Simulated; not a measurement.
# HfO₂ with one O vacancy: a line through an energy map

Aim: follow the energy of HfO₂ with one O vacancy (14 atoms in the cell, cell charge +2) along one coordinate, path of O12 from its site (0) to the vacancy (1), 2.522 Å, with the other held at shift of O12 across the path, along [1 0 0] = −0.375 Å.

Program: an electronic-structure code. Level of theory: DFT PBEsol, scalar-relativistic, plane waves, PAW. These are calculated values, not measurements.

2 further runs of the same task are left out: 2 set aside as unsound or not needed.

### 1 Starting point

The structure is cubic, space group Fm-3m (No. 225). The conventional cell has a = 5.045 Å, b = 5.045 Å, c = 5.045 Å, α = 90.00°, β = 90.00°, γ = 90.00°. Around Hf (site symmetry m-3m) lie 8 O at 2.18 Å. O (site symmetry -43m) is surrounded by 4 Hf at 2.18 Å.

Structure file:

```
CELL_PARAMETERS angstrom
0.00000 2.52230 2.52230
2.52230 0.00000 2.52230
2.52230 2.52230 0.00000
ATOMIC_POSITIONS crystal
Hf 0.00000 0.00000 0.00000
O 0.25000 0.25000 0.25000
O 0.75000 0.75000 0.75000
```

It is the result of an earlier relaxation at this level (volume 10.70 Å³/atom; gap on the mesh: 3.69 eV).

### 2 The scan

Atoms count from 1 in the order of the input.

An atom moved over a plane that holds its own site and a neighbouring vacancy.

First coordinate, path of O12 from its site (0) to the vacancy (1), 2.522 Å: 11 values from −0.125 to 1.125. Second coordinate, shift of O12 across the path, along [1 0 0]: 9 values from −0.500 Å.

Nothing else is relaxed (all other atoms held at the sites of the perfect crystal). Points are written as (first, second).

### 3 The run at (−0.125, −0.375 Å)

The input, input.yaml:

```yaml
crystal:
  lattice:
    - [0.0, 0.0, 5.0445920065]
    - [5.0445920065, -2.5222960033, 2.5222960033]
    - [2.5222960033, 5.0445920065, 2.5222960033]
  atoms:
    - { symbol: Hf, position: [0.8, 0.6, 0.8] }
    - { symbol: Hf, position: [1.0, 1.0, 0.0] }
    - { symbol: Hf, position: [0.2, 0.4, 0.2] }
    - { symbol: Hf, position: [0.4, 0.8, 0.4] }
    - { symbol: Hf, position: [0.6, 0.2, 0.6] }
    - { symbol: O, position: [0.25, 0.5, 0.5] }
    - { symbol: O, position: [0.45, 0.9, 0.7] }
    - { symbol: O, position: [0.65, 0.3, 0.9] }
    - { symbol: O, position: [0.85, 0.7, 0.1] }
    - { symbol: O, position: [0.15, 0.3, 0.9] }
    - { symbol: O, position: [0.35, 0.7, 0.1] }
    - { symbol: O, position: [0.6571022195, 0.040530374, 0.270265187] }
    - { symbol: O, position: [0.75, 0.5, 0.5] }
    - { symbol: O, position: [0.95, 0.9, 0.7] }
total_charge: 2
basis:
  ecutwfc: 420
kpoints:
  mp_grid: { grid: [4, 4, 4] }
hamiltonian:
  xc: pbesol
  pseudopotentials: { kind: paw, paw: { folder: soft_1 } }
scf:
  occupations: { method: gaussian, width: 0.05 }
output:
  forces: true
  stress: true
  eigenvalues: true
```

Run with:

```console
> dft run input.yaml --threads 4 --pin off --max-ram 8192MiB --backend cpu --events-out ev --progress --plain --runs-dir out
```

The log of the run (excerpt; [...] marks lines left out):

```text
Warning: <dir> the record states the generating functional pbe (its physics header spells it `PBE`), which answers neither for hamiltonian.xc's functional nor for the pbesol family's — results may be inconsistent (PPs are generated against a specific XC)
[...]
Warning: RAYON_NUM_THREADS=4 ignored (pool sized by the plan → 4); use --threads N
[...]
Pseudopotentials: kind: paw
Pseudopotential: Hf, paw, valence charge 26, recommended cutoff 420 eV (normal), <dir>
Pseudopotential: O, paw, valence charge 6, recommended cutoff 420 eV (normal), <dir>
Functional definition: PBEsol
[...]
Crystal: 14 atoms, lattice volume = 160.468 Å³
Basis set: ecut = 420 eV, 3149 PW (Γ), exchange–correlation on 72×90×90 points (8 copies of the dense FFT grid, shifted against one another)
Bands: 110, of which v1, the nominal top of the filled ones, is band 91 counted from 1 (90 counted from 0)
Symmetry: 1 space group operations
Space group: P1 (ITA 1), of the structure as read, at distance tolerance 5.4e-5 Å
k-points: 36 of 64 (time reversal used)
[...]
SCF iter   1: F=—  HF=-83107.872698 eV  |F-HF|=—  |Δ(HF+E_count)|=         —  Δρ=1.46e-1  dr2=3.05e1  ethr=3.10e-3  ⟨swp⟩=5.8  Hψ=12003  notcnv=0  defer=252
[...]
SCF iter  12: F=-83095.697242 eV  HF=-83095.697242 eV  |F-HF|=3.75e-8  |Δ(HF+E_count)|=   8.15e-9  Δρ=3.24e-6  dr2=1.61e-8  ethr=5.30e-11  ⟨swp⟩=7.2  Hψ=18373  notcnv=0
[...]
SCF converged after 12 iterations
Free energy (F): -83095.697242 eV
[...]
E sigma→0 (E₀):  -83095.697242 eV
Fermi energy:    14.810283 eV
[...]
--- Forces (eV/Å), atoms counted from 1 ---
  atom   1  Hf     0.40402858     0.22641200    -0.02211801
  atom   2  Hf    -4.67848819    -5.86188756     0.80415025
  atom   3  Hf     3.10595680    -3.75198748     1.46011044
  atom   4  Hf    -2.84781615     2.83157799     2.28181397
  atom   5  Hf     1.94779622     2.93638769    -1.77648458
  atom   6  O     -1.35091315     0.01586529     0.01680456
  atom   7  O     -0.48787240    -1.00768657     0.25143255
  atom   8  O      0.24405706     0.24826769    -0.40194596
[...]
--- Stress (GPa, compression-positive) ---
        7.976661       3.634527      -2.311850
        3.634527       7.630013      -5.004655
       -2.311850      -5.004656       9.905098
  P = ⅓ Tr σ = 8.5039 GPa (85.039 kbar)
--- Band table (eV; the first three rows and the last of 36) ---
[...]
```

Wall time 13 s (4 threads of Intel Xeon 6975P-C (Granite Rapids), shared host); peak memory 0.99 GiB.

### 4 Point (0.000, −0.375 Å)

Edit input.yaml of step 3 so:

```diff
@@ -17,3 +17,3 @@
     - { symbol: O, position: [0.35, 0.7, 0.1] }
-    - { symbol: O, position: [0.6571022195, 0.040530374, 0.270265187] }
+    - { symbol: O, position: [0.5946022195, 0.040530374, 0.270265187] }
     - { symbol: O, position: [0.75, 0.5, 0.5] }
@@ -34 +34,5 @@
   eigenvalues: true
+  write_density: true
+  write_potential: true
+  elf: true
+  volumetric_format: npy
```

Run with:

```console
> dft run input.yaml --threads 4 --pin off --max-ram 8192MiB --backend cpu --events-out ev --progress --plain --runs-dir out
```

The log of the run (excerpt; [...] marks lines left out):

```text
Warning: <dir> the record states the generating functional pbe (its physics header spells it `PBE`), which answers neither for hamiltonian.xc's functional nor for the pbesol family's — results may be inconsistent (PPs are generated against a specific XC)
[...]
Warning: RAYON_NUM_THREADS=4 ignored (pool sized by the plan → 4); use --threads N
[...]
Pseudopotentials: kind: paw
Pseudopotential: Hf, paw, valence charge 26, recommended cutoff 420 eV (normal), <dir>
Pseudopotential: O, paw, valence charge 6, recommended cutoff 420 eV (normal), <dir>
Functional definition: PBEsol
[...]
Crystal: 14 atoms, lattice volume = 160.468 Å³
Basis set: ecut = 420 eV, 3149 PW (Γ), exchange–correlation on 72×90×90 points (8 copies of the dense FFT grid, shifted against one another)
Bands: 110, of which v1, the nominal top of the filled ones, is band 91 counted from 1 (90 counted from 0)
Symmetry: 1 space group operations
Space group: P1 (ITA 1), of the structure as read, at distance tolerance 5.4e-5 Å
k-points: 36 of 64 (time reversal used)
[...]
SCF iter  11: F=-83096.141853 eV  HF=-83096.141853 eV  |F-HF|=6.78e-8  |Δ(HF+E_count)|=   8.01e-7  Δρ=7.05e-6  dr2=8.90e-8  ethr=5.49e-11  ⟨swp⟩=20.4  Hψ=43126  notcnv=0
[...]
SCF converged after 11 iterations
Free energy (F): -83096.141853 eV
[...]
E sigma→0 (E₀):  -83096.141853 eV
Fermi energy:    14.854623 eV
[...]
--- Forces (eV/Å), atoms counted from 1 ---
  atom   1  Hf     0.34734356     0.23618112     0.10072268
  atom   2  Hf    -3.23438806    -3.21614383    -1.29482174
  atom   3  Hf     2.79394727    -3.09857856     1.67579261
  atom   4  Hf    -3.04743806     3.07552903     1.52217439
  atom   5  Hf     2.39120767     3.01990822    -1.99418376
  atom   6  O     -1.57217005     0.31445581    -0.13417228
  atom   7  O     -0.08345881    -0.55724367     0.13078472
  atom   8  O      0.15662197     0.11927172    -0.19127772
[...]
--- Stress (GPa, compression-positive) ---
        7.018415       0.069306      -0.023723
        0.069306       5.004763      -3.711165
       -0.023723      -3.711166       8.493825
  P = ⅓ Tr σ = 6.8390 GPa (68.390 kbar)
--- Band table (eV; the first three rows and the last of 36) ---
[...]
```

Run time: 15 s. Hardware: 4 threads of Intel Xeon 6975P-C (Granite Rapids), shared host; peak memory 0.99 GiB.

Density in a lattice plane of the grid's cell (edges 6.18 and 6.18 Å, at 0.595 of the third edge), which holds Hf and O.

Ten even steps from ' ' (0.03 e/Å³) to '@' (48.51 e/Å³):
```
              ..                                
              ....                              
                                                
                                                
                                                
        ....                                    
      ::++++--                                  
      ::##@@++..                                
      ..--++--..                                
          ..                                    
                                                
                                                
                                                
....                                            
......                                          
                                                
                                                
                                                
                                                
                                                
```
Columns run along the first of these edges and rows up along the second, over one cell in 24 and 20 even steps from the bottom left corner. Atoms in the plane (fractional): Hf at (0.20, 0.60), O at (0.04, 0.27).

ELF in the same plane.

Ten even steps from ' ' (0.02) to '@' (0.86):
```
      --##@@%%####@@%%++..  ........            
      ::**%%%%****%%@@**::..::----::..          
      ..--##@@@@%%@@@@**::..::====--..    ..    
        ..--++%%%%%%##==..  ..::--::..::----::..
..  ..::----::::----::..        ....--++####++--
....==##%%%%##==..    ..::::..    ::++%%@@%%%%++
::::##@@@@@@@@%%--..::++**##++::  ..**%%@@@@%%**
::::##@@@@@@@@@@++..--##%%%%%%++....--##%%@@%%**
....++%%@@@@@@@@++..--##@@@@@@##--  ..==**##**==
    ::++%%%%%%**--..::++##%%%%**--..  ..::::::..
::::....--==--::    ..--++****==::....        ..
%%%%**==::..          ..::--::..::----::....==**
@@%%@@%%**::                  ..::++++==::::**@@
##++##@@%%++::                  ..--==--..::##@@
##==**@@%%**::                    ..::......**@@
@@%%@@@@%%==..                  ....::....  ==%%
%%%%%%##==..              ..........::::..  ..++
--++==::....::----::    ..::--::......::::..  ..
  ..    ..==**####**--    ::----::........      
      ..++%%@@@@@@%%**::  ....::::..            
```
Columns run along the first of these edges and rows up along the second, over one cell in 24 and 20 even steps from the bottom left corner. Atoms in the plane (fractional): Hf at (0.20, 0.60), O at (0.04, 0.27).

Both are smooth fields of the valence electrons: close to the nuclei they are not physical.

Outside the cores ELF peaks at 0.85 in the shell around O, 0.6 Å from O; 0.84 beside O, off the lines to its neighbours, 0.7 Å from O.

### 5 Grid point (0.125, −0.375 Å)

Edit input.yaml of step 4 so:

```diff
@@ -17,3 +17,3 @@
     - { symbol: O, position: [0.35, 0.7, 0.1] }
-    - { symbol: O, position: [0.5946022195, 0.040530374, 0.270265187] }
+    - { symbol: O, position: [0.5321022195, 0.040530374, 0.270265187] }
     - { symbol: O, position: [0.75, 0.5, 0.5] }
```

Run with:

```console
> dft run input.yaml --threads 4 --pin off --max-ram 8192MiB --backend cpu --events-out ev --progress --plain --runs-dir out
```

The log of the run (excerpt; [...] marks lines left out):

```text
Warning: <dir> the record states the generating functional pbe (its physics header spells it `PBE`), which answers neither for hamiltonian.xc's functional nor for the pbesol family's — results may be inconsistent (PPs are generated against a specific XC)
[...]
Warning: RAYON_NUM_THREADS=4 ignored (pool sized by the plan → 4); use --threads N
[...]
Pseudopotentials: kind: paw
Pseudopotential: Hf, paw, valence charge 26, recommended cutoff 420 eV (normal), <dir>
Pseudopotential: O, paw, valence charge 6, recommended cutoff 420 eV (normal), <dir>
Functional definition: PBEsol
[...]
Crystal: 14 atoms, lattice volume = 160.468 Å³
Basis set: ecut = 420 eV, 3149 PW (Γ), exchange–correlation on 72×90×90 points (8 copies of the dense FFT grid, shifted against one another)
Bands: 110, of which v1, the nominal top of the filled ones, is band 91 counted from 1 (90 counted from 0)
Symmetry: 1 space group operations
Space group: P1 (ITA 1), of the structure as read, at distance tolerance 5.4e-5 Å
k-points: 36 of 64 (time reversal used)
[...]
SCF iter  12: F=-83095.711130 eV  HF=-83095.711130 eV  |F-HF|=3.10e-8  |Δ(HF+E_count)|=  9.17e-10  Δρ=2.81e-6  dr2=1.22e-8  ethr=5.21e-11  ⟨swp⟩=13.2  Hψ=37539  notcnv=0
[...]
SCF converged after 12 iterations
Free energy (F): -83095.711130 eV
[...]
E sigma→0 (E₀):  -83095.711130 eV
Fermi energy:    14.806924 eV
[...]
--- Forces (eV/Å), atoms counted from 1 ---
  atom   1  Hf     0.27843437     0.17630611     0.16882284
  atom   2  Hf    -3.34086211    -2.73414069    -2.03147533
  atom   3  Hf     2.68807207    -2.61623429     1.52805283
  atom   4  Hf    -4.70894783     5.49435489    -0.61394837
  atom   5  Hf     3.04205601     3.30918370    -1.78341391
  atom   6  O     -2.02032541     0.63334387    -0.35074059
  atom   7  O      0.26272217    -0.33972461     0.12919226
  atom   8  O     -0.00117340     0.16630467    -0.06391369
[...]
--- Stress (GPa, compression-positive) ---
        7.691132      -3.484013       2.240741
       -3.484013       7.885157      -4.936221
        2.240741      -4.936221       9.884614
  P = ⅓ Tr σ = 8.4870 GPa (84.870 kbar)
--- Band table (eV; the first three rows and the last of 36) ---
[...]
```

Run time: 18 s. Hardware: 4 threads of Intel Xeon 6975P-C (Granite Rapids), shared host; peak memory 0.99 GiB.

Density in a lattice plane of the grid's cell (edges 5.04 and 6.18 Å, at 0.300 of the third edge), which holds O.

Ten even steps from ' ' (0.03 e/Å³) to '@' (8.17 e/Å³):
```
..--****==..        ..--****==..        
..--##@@##--..      ..--##@@##--..      
  ..==****--..        ..==****--..      
    ..::::::..          ..::::::..      
                                        
                  ..::..                
                ..--++**--..            
                  ::**@@##--            
                  ..--++**--..          
                      ..::..            
                                        
                                        
                                        
      ..::..                            
    ..--**++--..                        
      --##@@**::                        
      ..--**++::..                      
          ......                        
                                        
....::::..          ..::::....          
```
Columns run along the first of these edges and rows up along the second, over one cell in 20 and 20 even steps from the bottom left corner. Atoms in the plane (fractional): O at (0.65, 0.90), O at (0.15, 0.90).

ELF in the same plane.

Values, 12 rows by 10 columns:
```
0.78 0.55 0.62 0.67 0.14 0.78 0.55 0.61 0.68 0.14
0.44 0.80 0.71 0.79 0.18 0.40 0.80 0.71 0.79 0.21
0.07 0.42 0.63 0.46 0.15 0.19 0.28 0.63 0.60 0.23
0.02 0.05 0.09 0.08 0.34 0.70 0.52 0.11 0.10 0.07
0.05 0.05 0.19 0.18 0.24 0.75 0.76 0.36 0.15 0.18
0.19 0.05 0.19 0.37 0.21 0.30 0.52 0.31 0.24 0.43
0.20 0.04 0.05 0.16 0.24 0.11 0.07 0.08 0.22 0.45
0.09 0.23 0.32 0.13 0.08 0.10 0.05 0.04 0.15 0.24
0.06 0.50 0.76 0.66 0.15 0.05 0.05 0.03 0.06 0.08
0.10 0.26 0.72 0.75 0.39 0.05 0.07 0.04 0.04 0.11
0.52 0.37 0.24 0.41 0.22 0.25 0.47 0.28 0.06 0.23
0.75 0.79 0.75 0.15 0.16 0.78 0.81 0.76 0.24 0.24
```
Columns run along the first of these edges and rows up along the second, over one cell in 10 and 12 even steps from the bottom left corner. Atoms in the plane (fractional): O at (0.65, 0.90), O at (0.15, 0.90).

Both are smooth fields of the valence electrons: close to the nuclei they are not physical.

Maxima of ELF outside the ion cores: 0.85 in the shell around O, 0.6 Å from O; 0.84 beside O, off the lines to its neighbours, 0.6 Å from O.

(Part 1 of 2 ends here.)
